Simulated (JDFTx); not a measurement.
B2W under changes of volume

One of the cells (8.030 Å³/atom); the others are scaled copies at fixed shape and fractional positions:

```
W B
1.0
     3.02000    0.00000    0.00000
    -1.51000    2.61540    0.00000
     0.00000    0.00000    3.05000
W B
1 2
Direct
  0.00000 0.00000 0.00000
  0.66667 0.33333 0.50000
  0.33333 0.66667 0.50000
```

| Item | Value |
| --- | --- |
| Program | JDFTx 1.7.0 (patched build) |
| Functional | PBE |
| Potentials or basis | PseudoDojo-SR-PBE-0.5-standard |
| Cutoff | 1034 eV |
| Density cutoff | 8272 eV |
| k mesh | 10 × 10 × 9 |
| Occupations | fermi-dirac, width 0.05 eV |
| Spin | no spin polarisation |

| volume (Å³/atom) | energy over the lowest point (meV/atom) | pressure (GPa) |
| --- | --- | --- |
| 7.548 | 235.01 | 70.6 |
| 7.709 | 170.24 | 58.6 |
| 7.870 | 117.01 | 47.6 |
| 8.030 | ? | ? |
| 8.191 | 41.09 | 28.5 |
| 8.351 | 16.59 | 20.3 |
| 8.512 | 0.00 | 12.7 |

**Question.** What does the run at 8.030 Å³/atom give?

**Answer.** Energy over the lowest point 74.28 meV/atom; pressure 37.6 GPa.

Worked out: A Birch-Murnaghan fit of order 3 (a polynomial in V^(-2/3)) to the other rows has no minimum within the range. 

Energies are extrapolated to zero smearing.

Caveats: the cell as given lies far from equilibrium (some runs).

Timing: 7 timed runs behind this (PBE equation of state; inputs of 3 atoms) took 54 to 88 s of wall time each (median 55 s), on one thread of Arm Neoverse V2. Launch command: `jdftx -c 1 -i B2W.in -o B2W.out`. The hosts were shared, so the times are rough.
